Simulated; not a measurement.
# C2H11BO2Si: single points with varied inputs, part 2 of 2

Gaussian basis; the settings change from run to run.

## Step 8: CAM-B3LYP/aug-cc-pVDZ

Options: D3(BJ) with three-body dispersion.

Contents of in.yaml:

```yaml
crystal:
  periodic: [false, false, false]
  atoms:
    - {symbol: C, position_ang: [0.637545, -1.869573, -0.031022]}
    - {symbol: B, position_ang: [0.310505, -0.621990, -0.922465]}
    - {symbol: C, position_ang: [1.438225, 0.293614, -1.531936]}
    - {symbol: O, position_ang: [-1.009101, -0.386041, -1.196886]}
    - {symbol: O, position_ang: [-0.020165, 1.126012, 1.423453]}
    - {symbol: Si, position_ang: [-1.651631, 1.038449, 1.683028]}
    - {symbol: H, position_ang: [-0.230709, -2.506542, 0.147437]}
    - {symbol: H, position_ang: [1.438734, -2.477384, -0.462759]}
    - {symbol: H, position_ang: [1.008836, -1.522252, 0.939573]}
    - {symbol: H, position_ang: [2.238864, 0.474783, -0.810147]}
    - {symbol: H, position_ang: [1.081236, 1.261387, -1.898288]}
    - {symbol: H, position_ang: [1.905075, -0.221998, -2.380148]}
    - {symbol: H, position_ang: [-1.140969, 0.396699, -1.737817]}
    - {symbol: H, position_ang: [0.389705, 1.988468, 1.496330]}
    - {symbol: H, position_ang: [-2.003715, 1.733410, 2.953731]}
    - {symbol: H, position_ang: [-2.420830, 1.688539, 0.587879]}
    - {symbol: H, position_ang: [-1.990703, -0.395981, 1.780334]}
basis:
  gaussian: {orbitals: aug-cc-pVDZ}
hamiltonian: {xc: {name: CAM-B3LYP}, dispersion: d3bjatm}
```

Launch:

```bash
> dft run in.yaml --threads 4 --pin off --events-out ev --progress --plain --max-ram 11315MiB
```

Log, cut to the lines that bear on the results:

```text
Functional definition: CAM-B3LYP
  name "CAM-B3LYP"
  cite "Yanai, Tew & Handy, Chem. Phys. Lett. 393, 51 (2004) doi:10.1016/j.cplett.2004.06.011"
  cite "Iikura, Tsuneda, Yanai & Hirao, J. Chem. Phys. 115, 3540 (2001) doi:10.1063/1.1383587"
  cite "Becke, Phys. Rev. A 38, 3098 (1988) doi:10.1103/PhysRevA.38.3098"
  cite "Lee, Yang & Parr, Phys. Rev. B 37, 785 (1988) doi:10.1103/PhysRevB.37.785"
  cite "Vosko, Wilk & Nusair, Can. J. Phys. 58, 1200 (1980) doi:10.1139/p80-159"
[...]
  # Exact exchange under (alpha + beta erf(omega r))/r, Becke's under what is left of 1/r.
[...]
2064 factors; their error is unknown
1056 factors; integrals over basis functions are off by at most 7.4e-6 eV
[...]
mean field -14901.84356341 eV, -547.6326501231 hartree, gradient 3.1e-5 eV, S^2 0.000000; 0 other end points of the search recorded, 0 dependent functions left out
reference -14901.84378780 eV, -547.6326583692 hartree; 29, 29 occupied and 212, 212 virtual orbitals, 2064 factors
Total energy: -14902.11768115 eV, -547.6427237641 hartree
```

It took 4.8 s on 4 threads of Arm Neoverse V2, shared host; peak memory 0.85 GiB.

## Step 9: wB97M-V/STO-3G

Set apart from the defaults: multiplicity 3.

in.yaml, as its differences from that of step 8:

```diff
@@ -21,3 +21,4 @@
 basis:
-  gaussian: {orbitals: aug-cc-pVDZ}
-hamiltonian: {xc: {name: CAM-B3LYP}, dispersion: d3bjatm}
+  gaussian: {orbitals: STO-3G}
+magnetization: {spin_polarized: true, initial_magnetization: 2}
+hamiltonian: {xc: {name: wB97M-V}}
```

The command is unchanged.

Log, cut to the lines that bear on the results:

```text
Functional definition: wB97M-V
  name "wB97M-V"
  cite "Mardirossian & Head-Gordon, J. Chem. Phys. 144, 214110 (2016) doi:10.1063/1.4952647"
  cite "Becke, J. Chem. Phys. 107, 8554 (1997) doi:10.1063/1.475007"
  cite "Vydrov & Van Voorhis, J. Chem. Phys. 133, 244103 (2010) doi:10.1063/1.3521275"
  # Of w^i u^j: cxij and so on, Table III.
[...]
  gx(w, u) = 1 - cx + cx01*u + cx10*w
  gss(w, u) = css00 + css04*u^4 + css10*w + css20*w^2 + css43*w^4*u^3
  gos(w, u) = cos00 + cos10*w + (cos20 + cos21*u)*w^2 + (cos60 + cos61*u)*w^6
[...]
      + integral(e_c_pw_mod_opposite_spin*gos(b97_w_opposite, b97_u_opposite)) + vv10(b, c)
596 factors; integrals over basis functions are off by at most 8.0e-5 eV
251 factors; integrals over basis functions are off by at most 2.5e-6 eV
[...]
mean field -14711.84400069 eV, -540.6502949792 hartree, gradient 9.0e-6 eV, S^2 2.001059; 4 other end points of the search recorded, 0 dependent functions left out
reference -14711.84403767 eV, -540.6502963382 hartree; 30, 28 occupied and 15, 17 virtual orbitals, 596 factors
Total energy: -14711.84403767 eV, -540.6502963382 hartree
```

Run time: 9.5 s. Hardware: 4 threads of Arm Neoverse V2, shared host; peak memory 0.42 GiB.

⟨S²⟩ 2.001.

## Step 10: r2SCAN0/def2-SVPD

This run has atoms shaken by 0.03 Å, high accuracy.

Contents of in.yaml:

```yaml
crystal:
  periodic: [false, false, false]
  atoms:
    - {symbol: C, position_ang: [0.632190, -1.861535, -0.043614]}
    - {symbol: B, position_ang: [0.351093, -0.619184, -0.869934]}
    - {symbol: C, position_ang: [1.431226, 0.318667, -1.481933]}
    - {symbol: O, position_ang: [-1.012622, -0.334817, -1.197874]}
    - {symbol: O, position_ang: [-0.025813, 1.029977, 1.407759]}
    - {symbol: Si, position_ang: [-1.629903, 1.000026, 1.692175]}
    - {symbol: H, position_ang: [-0.257827, -2.492691, 0.113683]}
    - {symbol: H, position_ang: [1.419689, -2.517521, -0.461536]}
    - {symbol: H, position_ang: [1.033341, -1.513929, 0.914780]}
    - {symbol: H, position_ang: [2.267205, 0.495660, -0.843322]}
    - {symbol: H, position_ang: [1.059710, 1.281647, -1.937497]}
    - {symbol: H, position_ang: [1.943104, -0.228293, -2.336931]}
    - {symbol: H, position_ang: [-1.191187, 0.425413, -1.738111]}
    - {symbol: H, position_ang: [0.363786, 1.963614, 1.513696]}
    - {symbol: H, position_ang: [-2.002278, 1.722363, 2.988521]}
    - {symbol: H, position_ang: [-2.472211, 1.697435, 0.655303]}
    - {symbol: H, position_ang: [-1.993329, -0.394357, 1.798261]}
basis:
  gaussian: {orbitals: def2-SVPD}
hamiltonian: {xc: {name: r2SCAN0}}
accuracy: high
output: {forces: true}
```

Launched as before.

Log, cut to the lines that bear on the results:

```text
Functional definition: r2SCAN0
  name "r2SCAN0"
  cite "Bursch, Neugebauer, Ehlert & Grimme, J. Chem. Phys. 156, 134105 (2022) doi:10.1063/5.0086040"
  cite "Furness, Kaplan, Ning, Perdew & Sun, J. Phys. Chem. Lett. 11, 8208 (2020) doi:10.1021/acs.jpclett.0c02405"
  cite "Furness, Kaplan, Ning, Perdew & Sun, J. Phys. Chem. Lett. 11, 9248 (2020) doi:10.1021/acs.jpclett.0c03077"
  parent r2scan
[...]
4435 factors; integrals over basis functions are off by at most 3.6e-9 eV
[...]
mean field -14891.02991243 eV, -547.2352557792 hartree, gradient 4.9e-8 eV, S^2 0.000000; 0 other end points of the search recorded, 0 dependent functions left out
[...]
reference -14891.02991377 eV, -547.2352558286 hartree; 29, 29 occupied and 189, 189 virtual orbitals, 4435 factors
Total energy: -14891.02991377 eV, -547.2352558286 hartree
[...]
Atom 7 at     1.419689    -2.517521    -0.461536 Å, force    -0.180146     0.353884    -0.008928 eV/Å
Atom 8 at     1.033341    -1.513929     0.914780 Å, force    -0.098126    -0.118663     0.204530 eV/Å
Atom 9 at     2.267205     0.495660    -0.843322 Å, force     0.665371     0.443541     0.861697 eV/Å
Atom 10 at     1.059710     1.281647    -1.937497 Å, force     0.310098    -0.812622     0.614635 eV/Å
Atom 11 at     1.943104    -0.228293    -2.336931 Å, force    -0.697927     0.362140     0.653345 eV/Å
Atom 12 at    -1.191187     0.425413    -1.738111 Å, force     0.299213     0.287284    -0.121629 eV/Å
Atom 13 at     0.363786     1.963614     1.513696 Å, force    -0.771558    -2.547753    -0.353842 eV/Å
Atom 14 at    -2.002278     1.722363     2.988521 Å, force     0.358351    -0.307264    -0.452307 eV/Å
Atom 15 at    -2.472211     1.697435     0.655303 Å, force     0.347032    -0.175499     0.066604 eV/Å
Atom 16 at    -1.993329    -0.394357     1.798261 Å, force    -0.209959    -0.654262     0.031474 eV/Å
Dipole moment:     0.234977     0.430006    -0.050962 e Å
```

Wall time 23 s (4 threads of Arm Neoverse V2, shared host); peak memory 1.8 GiB.

Largest force 3.782 eV/Å, dipole 2.37 D.

## Step 11: The runs in one table

```tsv
level	charge	multiplicity	geometry	functions	energy (eV)	time
r2SCAN50/def2-mTZVP	0	1	shaken	160	-14899.766	4.1 s
PBE-QIDH/cc-pVDZ	0	1	shaken	143	-14883.487	6 s
r2SCAN50/cc-pVTZ	0	1	shaken	338	-14899.815	6 s
B2PLYP/cc-pVTZ-DK	0	1	relaxed	338	-14918.870	24 s
wB97/def2-TZVP	0	1	shaken	258	-14905.620	2.5 s
PBE-QIDH/pcseg-2	0	3	relaxed	338	-14885.137	4.5 min
CAM-B3LYP/aug-cc-pVDZ	0	1	relaxed	241	-14902.118	4.8 s
wB97M-V/STO-3G	0	3	relaxed	45	-14711.844	9.5 s
r2SCAN0/def2-SVPD	0	1	shaken	218	-14891.030	23 s
```

## Step 12: Results

The summary covers parts 1 to 2.

| quantity | value |
| --- | --- |
| runs | 9 |
| quickest | wB97/def2-TZVP, 2.5 s |
| slowest | PBE-QIDH/pcseg-2, 4.5 min |
| spread of total energies, same state and geometry | 16.8 eV |

Run time spans a factor of 107, from wB97/def2-TZVP to PBE-QIDH/pcseg-2. The jobs differ in tasks and options as well as level. Some of these runs are scalar-relativistic and others not, which shifts the totals of all-electron atoms past neon by several eV an atom and more; core potentials, where a basis has them, take the core out of the total altogether. At the PBE0-D4/def2-TZVP geometry and in the same state, the sound runs without point charges leave forces up to 0.48 eV/Å (B2PLYP/cc-pVTZ-DK), against 14.1 eV/Å where the atoms were moved.
